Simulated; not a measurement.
**Ga3Se: normal modes**

Aim: for Ga3Se, compute the harmonic modes.

Program: the unnamed code. Level of theory: DFT PBE+D3(BJ), scalar-relativistic, plane waves, PAW. These are calculated values, not measurements.

2 further runs of the same task are left out: 2 set aside as unsound or not needed.

## 1. The system as given

The structure is cubic, space group Pm-3m (No. 221). Conventional cell: a = 4.324 Å, b = 4.324 Å, c = 4.324 Å, α = 90.00°, β = 90.00°, γ = 90.00°. Around Ga (site symmetry 4/mmm) lie 8 Ga at 3.06 Å and 4 Se at 3.06 Å. Around Se (site symmetry m-3m) lie 12 Ga at 3.06 Å.

Structure file:

```xyz
8
Lattice="4.3236 0.0000 0.0000 0.0000 4.3236 0.0000 0.0000 0.0000 8.6472" Properties=species:S:1:pos:R:3 pbc="T T T"
Ga    0.0000    2.1618    2.1618
Ga    0.0000    2.1618    6.4854
Ga    2.1618    0.0000    2.1618
Ga    2.1618    0.0000    6.4854
Ga    2.1618    2.1618    0.0000
Ga    2.1618    2.1618    4.3236
Se    0.0000    0.0000    0.0000
Se    0.0000    0.0000    4.3236
```

It goes back to an entry of the Materials Project, which need not be the stable form.

It is built from the cell relaxed beforehand with the same method (20.21 Å³/atom).

## 2. Zero of the scan

File input.yaml:

```yaml
crystal:
  lattice:
    - [4.3236103157, 0.0, 0.0]
    - [0.0, 4.3236103157, 0.0]
    - [0.0, 0.0, 8.6472206315]
  atoms:
    - { symbol: Ga, position: [0.0, 0.5, 0.25] }
    - { symbol: Ga, position: [0.0, 0.5, 0.75] }
    - { symbol: Ga, position: [0.5, 0.0, 0.25] }
    - { symbol: Ga, position: [0.5, 0.0, 0.75] }
    - { symbol: Ga, position: [0.5, 0.5, 0.0] }
    - { symbol: Ga, position: [0.5, 0.5, 0.5] }
    - { symbol: Se, position: [0.0, 0.0, 0.0] }
    - { symbol: Se, position: [0.0, 0.0, 0.5] }
basis:
  ecutwfc: 420
kpoints:
  mp_grid: { grid: [12, 12, 6] }
hamiltonian:
  xc: pbe
  dispersion: d3bj
scf:
  occupations: { method: gaussian, width: 0.15 }
output:
  forces: true
  stress: true
  eigenvalues: true
  write_density: true
  write_potential: true
  elf: true
  volumetric_format: npy
```

Launch:

```console
$ dft run input.yaml --threads 2 --pin off --max-ram 5120MiB --backend cpu --events-out ev --progress --plain --runs-dir out
```

The program printed:

```text
Warning: RAYON_NUM_THREADS=2 ignored (pool sized by the plan → 2); use --threads N
Engine: dft, x86_64-unknown-linux-gnu
Pseudopotentials: kind: paw
Pseudopotential: Ga, paw, valence charge 13, recommended cutoff 420 eV (normal), Ga.paw
Pseudopotential: Se, paw, valence charge 16, recommended cutoff 420 eV (normal), Se.paw
Functional definition: PBE
  parameter kappa = 0.804
  parameter beta = 0.06672455060314922
  exchange = pbe_x(kappa = kappa, mu = beta*pi^2/3)
  correlation = pbe_c(beta = beta)
Crystal: 8 atoms, lattice volume = 161.648 Å³
Basis set: ecut = 420 eV, 3117 PW (Γ), exchange–correlation on 60×60×120 points (8 copies of the dense FFT grid, shifted against one another)
Bands: 66, of which v1, the nominal top of the filled ones, is band 55 counted from 1 (54 counted from 0)
Symmetry: 32 space group operations
Space group: Pm-3m (ITA 221), of the structure as read, at distance tolerance 5.4e-5 Å
k-points: 112 of 864
Non-local potential: Ga, projectors of the file, l = 0: 2, l = 1: 2, l = 2: 3, l = 3: 1
Non-local potential: Se, projectors of the file, l = 0: 2, l = 1: 2, l = 2: 3, l = 3: 1
PAW form: soft (Blöchl's): semilocal exchange-correlation on the pseudo side does not see the compensation charge
PAW one-centre angular grid: Ga, 590 points (default); XC on 64 Gauss nodes
PAW one-centre angular grid: Se, 590 points (default); XC on 64 Gauss nodes
Initial density: superposition of atomic densities (neutral atoms: chi_scale 0, normalization atom), corrected by the library's trained network
Initial wavefunctions: pseudopotential atomic-orbital guess
Functional: x = pbe(κ = 0.804, μ = 0.2195149727645171), c = pbe(β = 0.06672455060314922)
SCF iter   1: F=—  HF=-33639.130520 eV  |F-HF|=—  |Δ(HF+E_count)|=         —  Δρ=8.20e-4  dr2=6.81e-4  ethr=1.77e-3  ⟨swp⟩=5.9  Hψ=25503  notcnv=0  defer=5
preconditioner: auto → Kerker (q_TF=auto, 2.559 Å⁻¹)  [metal: Δε(μ)=0.011 eV  Ē_g=14.504 eV  σ=0.150 eV  W_gap=0.04  n_scr=46 (ndim 8)  ℏωp=27.7 eV  f_vac=0.000  D(μ)=3.12/eV (n_scr^D=16)]
SCF iter   2: F=—  HF=-33639.127958 eV  |F-HF|=—  |Δ(HF+E_count)|=   2.56e-3  Δρ=5.19e-4  dr2=2.40e-4  ethr=6.19e-7  ⟨swp⟩=2.0  Hψ=14502  notcnv=0  defer=5
SCF iter   3: F=—  HF=-33639.128074 eV  |F-HF|=—  |Δ(HF+E_count)|=   1.16e-4  Δρ=3.23e-4  dr2=1.18e-4  ethr=2.18e-7  ⟨swp⟩=2.0  Hψ=10402  notcnv=0  defer=5
SCF iter   4: F=—  HF=-33639.128206 eV  |F-HF|=—  |Δ(HF+E_count)|=   1.32e-4  Δρ=9.42e-5  dr2=1.52e-5  ethr=1.08e-7  ⟨swp⟩=2.0  Hψ=8783  notcnv=0  defer=5
SCF iter   5: F=—  HF=-33639.128078 eV  |F-HF|=—  |Δ(HF+E_count)|=   1.28e-4  Δρ=4.76e-5  dr2=3.27e-6  ethr=1.39e-8  ⟨swp⟩=2.0  Hψ=13173  notcnv=0  defer=5
SCF iter   6: F=—  HF=-33639.128078 eV  |F-HF|=—  |Δ(HF+E_count)|=   2.64e-7  Δρ=1.88e-5  dr2=5.25e-7  ethr=2.97e-9  ⟨swp⟩=2.0  Hψ=13217  notcnv=0  defer=5
SCF iter   7: F=-33639.128078 eV  HF=-33639.128078 eV  |F-HF|=1.86e-8  |Δ(HF+E_count)|=   2.91e-7  Δρ=3.27e-6  dr2=3.40e-8  ethr=9.09e-11  ⟨swp⟩=9.2  Hψ=52913  notcnv=0
SCF 1 converged in 7 iterations: F = -33639.128078 eV  dr2 = 3.40e-8
SCF converged after 7 iterations
Free energy (F): -33639.128078 eV
Harris-Foulkes:  -33639.128078 eV  (|F-HF|=1.86e-8)
Internal energy: -33639.093019 eV  (E = F + TS)
E sigma→0 (E₀):  -33639.110548 eV
Entropy (-TS):   -0.035058 eV (-4.382 meV/atom)
Fermi energy:    9.654487 eV
--- Per-component energies (eV) ---
  E_band       = -953.134237
  E_kinetic    = 921.374289
  E_local      = -15202.710556  (includes V_loc(G=0)·N_el)
  E_nonlocal   = 1336.959058
  E_hartree    = 7258.445242
  E_xc         = -626.406217
  E_vxc        = -546.283588  (∫ρ·V_xc dr)
  E_paw        = -15725.796592  (= ΣΔE_a)
  E_vpaw       = -1979.351270  (= ΣTr[D̂ρ^β])
  E_aug_tail   = -0.001782  (compensation charges beyond the density's cutoff)
  E_ewald      = -11598.426759
  E_disp       = -2.529702  (pairwise vdW)
  E_smearing   = -0.035058  (= −TS)
  E_closure    = 0.000000  (closes the sum)
  Σ components = -33639.128078   (vs F -33639.128078, Δ=0.00e0)
--- Forces (eV/Å), atoms counted from 1 ---
  atom   1  Ga     0.00000000     0.00000000     0.00000000
  atom   2  Ga     0.00000000     0.00000000     0.00000000
  atom   3  Ga     0.00000000     0.00000000     0.00000000
  atom   4  Ga     0.00000000     0.00000000     0.00000000
  atom   5  Ga     0.00000000     0.00000000     0.00000000
  atom   6  Ga     0.00000000    -0.00000000    -0.00000000
  atom   7  Se     0.00000000     0.00000000     0.00000000
  atom   8  Se     0.00000000     0.00000000     0.00000000
  max |Σ_I F_I| component: 4.80e-29 eV/Å
--- Stress (GPa, compression-positive) ---
        0.044709       0.000000       0.000000
       -0.000000       0.044709       0.000000
        0.000000       0.000000       0.044704
  P = ⅓ Tr σ = 0.0447 GPa (0.447 kbar)
--- Band table (eV; the first three rows and the last of 112) ---
  k-point 0: bands = ["-38.4324", "-38.4324", "-38.4324", "-38.4324", "-38.4324", "-38.4323", "-38.4323", "-38.4323", "-38.4323", "-38.4323", "-5.4436", "-5.3936", "-5.3936", "-5.3936", "-5.3763", "-5.3341", "-5.3340", "-5.3332", "-5.2972", "-5.2946", "-5.2946", "-5.2694", "-5.2542", "-5.2515", "-5.2455", "-5.2455", "-5.2376", "-5.2376", "-5.2376", "-5.2148", "-5.2148", "-5.2020", "-5.1601", "-5.1601", "-5.1582", "-5.1487", "-5.0979", "-5.0979", "-5.0979", "-5.0979", "-4.2592", "-3.8266", "0.6980", "2.0483", "4.3639", "5.5877", "5.5877", "5.5877", "6.6067", "6.6067", "6.9242", "6.9242", "7.7516", "8.5362", "9.2660", "9.2660", "10.6960", "11.3526", "11.3526", "11.3526", "14.0260", "14.0732", "14.0732", "14.2565", "14.2565", "14.2565"]
  k-point 1: bands = ["-38.4324", "-38.4324", "-38.4324", "-38.4324", "-38.4324", "-38.4323", "-38.4323", "-38.4323", "-38.4323", "-38.4323", "-5.4373", "-5.3926", "-5.3895", "-5.3895", "-5.3776", "-5.3385", "-5.3334", "-5.3309", "-5.3123", "-5.3084", "-5.3084", "-5.2765", "-5.2530", "-5.2447", "-5.2447", "-5.2386", "-5.2381", "-5.2381", "-5.2344", "-5.2000", "-5.2000", "-5.1956", "-5.1629", "-5.1600", "-5.1584", "-5.1510", "-5.1033", "-5.1033", "-5.0979", "-5.0979", "-4.2354", "-3.8621", "0.7963", "1.9738", "4.3650", "5.2383", "5.6357", "5.6357", "6.5005", "6.5005", "6.9635", "7.4274", "7.6678", "8.6152", "9.4457", "9.4457", "10.8844", "11.1959", "11.2588", "11.2588", "13.0894", "13.8091", "13.9640", "13.9640", "14.0256", "14.0256"]
  k-point 2: bands = ["-38.4324", "-38.4324", "-38.4324", "-38.4324", "-38.4324", "-38.4324", "-38.4324", "-38.4323", "-38.4323", "-38.4323", "-5.4193", "-5.3897", "-5.3810", "-5.3775", "-5.3775", "-5.3618", "-5.3340", "-5.3340", "-5.3315", "-5.3242", "-5.3219", "-5.2918", "-5.2497", "-5.2432", "-5.2432", "-5.2414", "-5.2395", "-5.2395", "-5.2086", "-5.1824", "-5.1716", "-5.1713", "-5.1713", "-5.1600", "-5.1587", "-5.1576", "-5.1187", "-5.1187", "-5.0979", "-5.0979", "-4.1673", "-3.9532", "1.0622", "1.7513", "4.3910", "4.7792", "5.7756", "5.7756", "6.2576", "6.2576", "7.0781", "7.4724", "8.2730", "8.7932", "9.8960", "9.8960", "10.9310", "10.9521", "10.9521", "11.3908", "11.9295", "12.9613", "13.7124", "13.7124", "13.7574", "13.7574"]
  k-point 111: bands = ["-38.4324", "-38.4324", "-38.4324", "-38.4324", "-38.4324", "-38.4324", "-38.4323", "-38.4323", "-38.4322", "-38.4322", "-5.4552", "-5.4552", "-5.3251", "-5.3251", "-5.3251", "-5.3251", "-5.3158", "-5.3158", "-5.2995", "-5.2995", "-5.2995", "-5.2995", "-5.2925", "-5.2925", "-5.2375", "-5.2375", "-5.2132", "-5.2132", "-5.2078", "-5.2078", "-5.1985", "-5.1985", "-5.1985", "-5.1985", "-5.1540", "-5.1540", "-5.1539", "-5.1539", "-5.1539", "-5.1539", "-3.2557", "-3.2557", "2.9619", "2.9619", "2.9619", "2.9619", "3.4890", "3.4890", "5.3341", "5.3341", "6.7887", "6.7887", "6.7887", "6.7887", "7.8936", "7.8936", "11.6133", "11.6133", "13.2533", "13.2533", "13.2533", "13.2533", "15.6443", "15.6443", "16.4260", "16.4260"]
```

Wall time 19 s (2 threads of Intel Xeon 6975P-C (Granite Rapids), shared host); peak memory 1 GiB.

Density in a lattice plane of the grid's cell (edges 4.32 and 8.65 Å, at 0.000 of the third edge), which holds Ga and Se.

Ten even steps from ' ' (0.08 e/Å³) to '@' (51.94 e/Å³):
```
..                      
                        
                        
            ..          
          ::@@::        
            ..          
                        
                        
..                      
%%::                  ::
..                      
                        
                        
            ..          
          ::@@::        
            ..          
                        
                        
..                      
%%::                  ::
```
Columns run along the first of these edges and rows up along the second, over one cell in 12 and 20 even steps from the bottom left corner. Atoms in the plane (fractional): Ga at (0.50, 0.25), Ga at (0.50, 0.75), Se at (0.00, 0.00), Se at (0.00, 0.50).

ELF in the same plane.

Ten even steps from '0' (0.06) to '9' (0.78):
```
689830003898
998522222589
663223332236
111231013211
001320702310
111231013211
663223332236
998522222589
689830003898
049940004994
689830003898
998522222589
663223332236
111231013211
001320702310
111231013211
663223332236
998522222589
689830003898
049940004994
```
Columns run along the first of these edges and rows up along the second, over one cell in 12 and 20 even steps from the bottom left corner. Atoms in the plane (fractional): Ga at (0.50, 0.25), Ga at (0.50, 0.75), Se at (0.00, 0.00), Se at (0.00, 0.50).

Both are smooth fields of the valence electrons: close to the nuclei they are not physical.

Maxima of ELF outside the ion cores: 0.79 in the shell around Se, 0.8 Å from Se.

The cell is repeated 2 times, 8 atoms in all. The reference gives a free energy of -33639.1281 eV, pressure 0.04 GPa, largest force 0.000 eV/Å and gap on the mesh none (metal).

## 3. Variant: pseudopotentials.kind paw, pseudopotentials.source jth

input.yaml: that of step 2 with these lines changed.

```diff
@@ -21,2 +21,3 @@
   dispersion: d3bj
+  pseudopotentials: { kind: paw, source: jth }
 scf:
@@ -25,7 +26,3 @@
   forces: true
+  eigenvalues: true
   stress: true
-  eigenvalues: true
-  write_density: true
-  write_potential: true
-  elf: true
-  volumetric_format: npy
```

Launch:

```console
$ dft run input.yaml --threads 2 --pin off --max-ram 5120MiB --backend cpu --events-out ev --progress --plain --runs-dir out
```

The program printed:

```text
Warning: basis.ecutwfc = 420 eV is below the records' recommended 3600 eV, and the density's cutoff is lower with it unless basis.ecutrho_ratio is high enough to keep the records' density cutoff: compare with a run at a higher cutoff
Warning: <dir> the checks of this Ga dataset prove no rule for summing its radial tables, as where they were carried onto another mesh than they were made on, and Gregory's rule is taken, under which a leading mesh point left out moves its sums only by what lay on the interval it spanned. That does not make them correct, and they differ from Quantum ESPRESSO's on this file; a re-export a fraction of a mesh step off can move them. hamiltonian.pseudopotentials.radial_quadrature: simpson_from_first_knot sums it by `pw.x`'s rule; on a PAW file no value gives `pw.x`'s numbers. What more to know: hamiltonian.pseudopotentials.radial_quadrature, in the input reference
Warning: <dir> the checks of this Se dataset prove no rule for summing its radial tables, as where they were carried onto another mesh than they were made on, and Gregory's rule is taken, under which a leading mesh point left out moves its sums only by what lay on the interval it spanned. That does not make them correct, and they differ from Quantum ESPRESSO's on this file; a re-export a fraction of a mesh step off can move them. hamiltonian.pseudopotentials.radial_quadrature: simpson_from_first_knot sums it by `pw.x`'s rule; on a PAW file no value gives `pw.x`'s numbers. What more to know: hamiltonian.pseudopotentials.radial_quadrature, in the input reference
Warning: RAYON_NUM_THREADS=2 ignored (pool sized by the plan → 2); use --threads N
Engine: dft, x86_64-unknown-linux-gnu
Pseudopotentials: kind: paw
Pseudopotential: Ga, paw, valence charge 13, recommended cutoff 3600 eV (normal), Ga.paw
Pseudopotential: Se, paw, valence charge 6, recommended cutoff 270 eV (normal), Se.paw
Functional definition: PBE
  parameter kappa = 0.804
  parameter beta = 0.06672455060314922
  exchange = pbe_x(kappa = kappa, mu = beta*pi^2/3)
  correlation = pbe_c(beta = beta)
Crystal: 8 atoms, lattice volume = 161.648 Å³
Basis set: ecut = 420 eV, 3117 PW (Γ), exchange–correlation on 72×72×144 points (8 copies of the dense FFT grid, shifted against one another)
Bands: 54, of which v1, the nominal top of the filled ones, is band 45 counted from 1 (44 counted from 0)
Symmetry: 32 space group operations
Space group: Pm-3m (ITA 221), of the structure as read, at distance tolerance 5.4e-5 Å
k-points: 112 of 864
Non-local potential: Ga, projectors of the file, l = 0: 2, l = 1: 2, l = 2: 2
Non-local potential: Se, projectors of the file, l = 0: 2, l = 1: 2
PAW form: soft (Blöchl's): semilocal exchange-correlation on the pseudo side does not see the compensation charge
PAW one-centre angular grid: Ga, 590 points (default); XC on 64 Gauss nodes
PAW one-centre angular grid: Se, 110 points (default); XC on 96 Gauss nodes
Initial density: superposition of atomic densities (chi_scale 0.1, normalization cell, long waves kept (reshape's long-wave potential 0.01 eV rms))
Initial wavefunctions: pseudopotential atomic-orbital guess
Functional: x = pbe(κ = 0.804, μ = 0.2195149727645171), c = pbe(β = 0.06672455060314922)
SCF iter   1: F=—  HF=-27842.841410 eV  |F-HF|=—  |Δ(HF+E_count)|=         —  Δρ=1.81e-2  dr2=1.42e0  ethr=3.10e-3  ⟨swp⟩=5.9  Hψ=26386  notcnv=0  defer=6
preconditioner: auto → Kerker (q_TF=auto, 2.475 Å⁻¹)  [metal: Δε(μ)=0.012 eV  Ē_g=14.137 eV  σ=0.150 eV  W_gap=0.04  n_scr=38 (ndim 8)  ℏωp=27.7 eV  f_vac=0.000  D(μ)=3.57/eV (n_scr^D=16)]
SCF iter   2: F=—  HF=-27842.593422 eV  |F-HF|=—  |Δ(HF+E_count)|=   2.48e-1  Δρ=9.38e-3  dr2=4.21e-1  ethr=1.58e-3  ⟨swp⟩=1.4  Hψ=7191  notcnv=0  defer=35
SCF iter   3: F=—  HF=-27842.487391 eV  |F-HF|=—  |Δ(HF+E_count)|=   1.06e-1  Δρ=2.90e-3  dr2=3.28e-2  ethr=4.68e-4  ⟨swp⟩=2.0  Hψ=7054  notcnv=0  defer=35
SCF iter   4: F=—  HF=-27842.478745 eV  |F-HF|=—  |Δ(HF+E_count)|=   8.65e-3  Δρ=1.48e-3  dr2=5.03e-3  ethr=3.64e-5  ⟨swp⟩=2.0  Hψ=11192  notcnv=0  defer=99
SCF iter   5: F=—  HF=-27842.476066 eV  |F-HF|=—  |Δ(HF+E_count)|=   2.68e-3  Δρ=3.92e-4  dr2=2.63e-4  ethr=5.59e-6  ⟨swp⟩=2.0  Hψ=10887  notcnv=0  defer=107
SCF iter   6: F=—  HF=-27842.476041 eV  |F-HF|=—  |Δ(HF+E_count)|=   2.51e-5  Δρ=6.79e-5  dr2=9.63e-6  ethr=2.92e-7  ⟨swp⟩=2.0  Hψ=7466  notcnv=0  defer=107
SCF iter   7: F=—  HF=-27842.473733 eV  |F-HF|=—  |Δ(HF+E_count)|=   2.31e-3  Δρ=1.58e-5  dr2=3.77e-7  ethr=1.07e-8  ⟨swp⟩=2.0  Hψ=7755  notcnv=0  defer=276
SCF iter   8: F=-27842.473733 eV  HF=-27842.473733 eV  |F-HF|=5.90e-9  |Δ(HF+E_count)|=   1.31e-7  Δρ=2.18e-6  dr2=7.45e-9  ethr=1.11e-10  ⟨swp⟩=9.6  Hψ=24235  notcnv=0
SCF 1 converged in 8 iterations: F = -27842.473733 eV  dr2 = 7.45e-9
SCF converged after 8 iterations
Free energy (F): -27842.473733 eV
Harris-Foulkes:  -27842.473733 eV  (|F-HF|=5.90e-9)
Internal energy: -27842.438718 eV  (E = F + TS)
E sigma→0 (E₀):  -27842.456226 eV
Entropy (-TS):   -0.035015 eV (-4.377 meV/atom)
Fermi energy:    9.616763 eV
--- Per-component energies (eV) ---
  E_band       = -187.552257
  E_kinetic    = 977.381014
  E_local      = -9865.195441  (includes V_loc(G=0)·N_el)
  E_nonlocal   = 651.736895
  E_hartree    = 3893.489124
  E_xc         = -605.089403
  E_vxc        = -525.306120  (∫ρ·V_xc dr)
  E_paw        = -14885.953726  (= ΣΔE_a)
  E_vpaw       = 786.861184  (= ΣTr[D̂ρ^β])
  E_aug_tail   = -0.000971  (compensation charges beyond the density's cutoff)
  E_ewald      = -8006.276508
  E_disp       = -2.529702  (pairwise vdW)
  E_smearing   = -0.035015  (= −TS)
  E_closure    = 0.000000  (closes the sum)
  Σ components = -27842.473733   (vs F -27842.473733, Δ=0.00e0)
--- Forces (eV/Å), atoms counted from 1 ---
  atom   1  Ga     0.00000000     0.00000000     0.00000000
  atom   2  Ga     0.00000000     0.00000000     0.00000000
  atom   3  Ga     0.00000000     0.00000000     0.00000000
  atom   4  Ga     0.00000000     0.00000000     0.00000000
  atom   5  Ga     0.00000000    -0.00000000     0.00000000
  atom   6  Ga     0.00000000     0.00000000     0.00000000
  atom   7  Se    -0.00000000     0.00000000     0.00000000
  atom   8  Se     0.00000000     0.00000000     0.00000000
  max |Σ_I F_I| component: 7.53e-29 eV/Å
--- Stress (GPa, compression-positive) ---
        0.023778       0.000000       0.000000
        0.000000       0.023778       0.000000
        0.000000       0.000000       0.023779
  P = ⅓ Tr σ = 0.0238 GPa (0.238 kbar)
--- Band table (eV; the first three rows and the last of 112) ---
  k-point 0: bands = ["-5.4761", "-5.4257", "-5.4257", "-5.4257", "-5.4082", "-5.3666", "-5.3666", "-5.3656", "-5.3295", "-5.3267", "-5.3267", "-5.3019", "-5.2865", "-5.2839", "-5.2776", "-5.2776", "-5.2700", "-5.2700", "-5.2700", "-5.2469", "-5.2469", "-5.2345", "-5.1926", "-5.1925", "-5.1906", "-5.1812", "-5.1302", "-5.1302", "-5.1302", "-5.1302", "-4.2969", "-3.8643", "0.6611", "2.0112", "4.3256", "5.5512", "5.5512", "5.5512", "6.5701", "6.5701", "6.8832", "6.8832", "7.7187", "8.4996", "9.2250", "9.2250", "10.6523", "11.3168", "11.3168", "11.3168", "13.9894", "14.0454", "14.0454", "14.2389"]
  k-point 1: bands = ["-5.4697", "-5.4247", "-5.4216", "-5.4216", "-5.4096", "-5.3709", "-5.3660", "-5.3635", "-5.3448", "-5.3405", "-5.3405", "-5.3091", "-5.2854", "-5.2769", "-5.2769", "-5.2710", "-5.2704", "-5.2704", "-5.2668", "-5.2323", "-5.2323", "-5.2282", "-5.1953", "-5.1924", "-5.1908", "-5.1836", "-5.1356", "-5.1356", "-5.1302", "-5.1302", "-4.2732", "-3.8998", "0.7594", "1.9367", "4.3267", "5.2010", "5.5991", "5.5991", "6.4638", "6.4638", "6.9227", "7.3873", "7.6338", "8.5784", "9.4051", "9.4051", "10.8424", "11.1604", "11.2227", "11.2227", "13.0531", "13.7868", "13.9361", "13.9361"]
  k-point 2: bands = ["-5.4517", "-5.4217", "-5.4130", "-5.4096", "-5.4096", "-5.3942", "-5.3661", "-5.3661", "-5.3640", "-5.3567", "-5.3545", "-5.3244", "-5.2821", "-5.2754", "-5.2754", "-5.2738", "-5.2717", "-5.2717", "-5.2410", "-5.2150", "-5.2040", "-5.2035", "-5.2035", "-5.1924", "-5.1911", "-5.1902", "-5.1510", "-5.1510", "-5.1302", "-5.1302", "-4.2050", "-3.9909", "1.0252", "1.7142", "4.3528", "4.7414", "5.7389", "5.7389", "6.2208", "6.2208", "7.0383", "7.4362", "8.2335", "8.7557", "9.8563", "9.8563", "10.8958", "10.9150", "10.9150", "11.3524", "11.8937", "12.9327", "13.6875", "13.6875"]
  k-point 111: bands = ["-5.4876", "-5.4876", "-5.3573", "-5.3573", "-5.3573", "-5.3573", "-5.3480", "-5.3480", "-5.3317", "-5.3317", "-5.3317", "-5.3317", "-5.3248", "-5.3248", "-5.2698", "-5.2698", "-5.2454", "-5.2454", "-5.2403", "-5.2403", "-5.2310", "-5.2310", "-5.2310", "-5.2310", "-5.1864", "-5.1864", "-5.1863", "-5.1863", "-5.1863", "-5.1863", "-3.2931", "-3.2931", "2.9250", "2.9250", "2.9250", "2.9250", "3.4494", "3.4494", "5.2968", "5.2968", "6.7496", "6.7496", "6.7496", "6.7496", "7.8581", "7.8581", "11.5745", "11.5745", "13.2142", "13.2142", "13.2142", "13.2142", "15.6096", "15.6096"]
```

Run time: 11 s. Hardware: 2 threads of Intel Xeon 6975P-C (Granite Rapids), shared host; peak memory 0.91 GiB.

| run | ending | energy change | pressure (GPa) | gap (eV) | force (eV/Å) | cycles | time |
| --- | --- | --- | --- | --- | --- | --- | --- |
| step 2 | converged | - | 0.0 | 0.00 | 0.00 | 7 | 19 s |
| variant | converged | not comparable | 0.0 | 0.00 | 0.00 | 8 | 11 s |

After a change of potentials the difference of the totals has no physical meaning; pressure, gap, moments and forces, where computed, barely move. The cutoff is far under what these potentials recommend, so these values carry a basis error that can be large.

(Continued in part 2 of 2.)
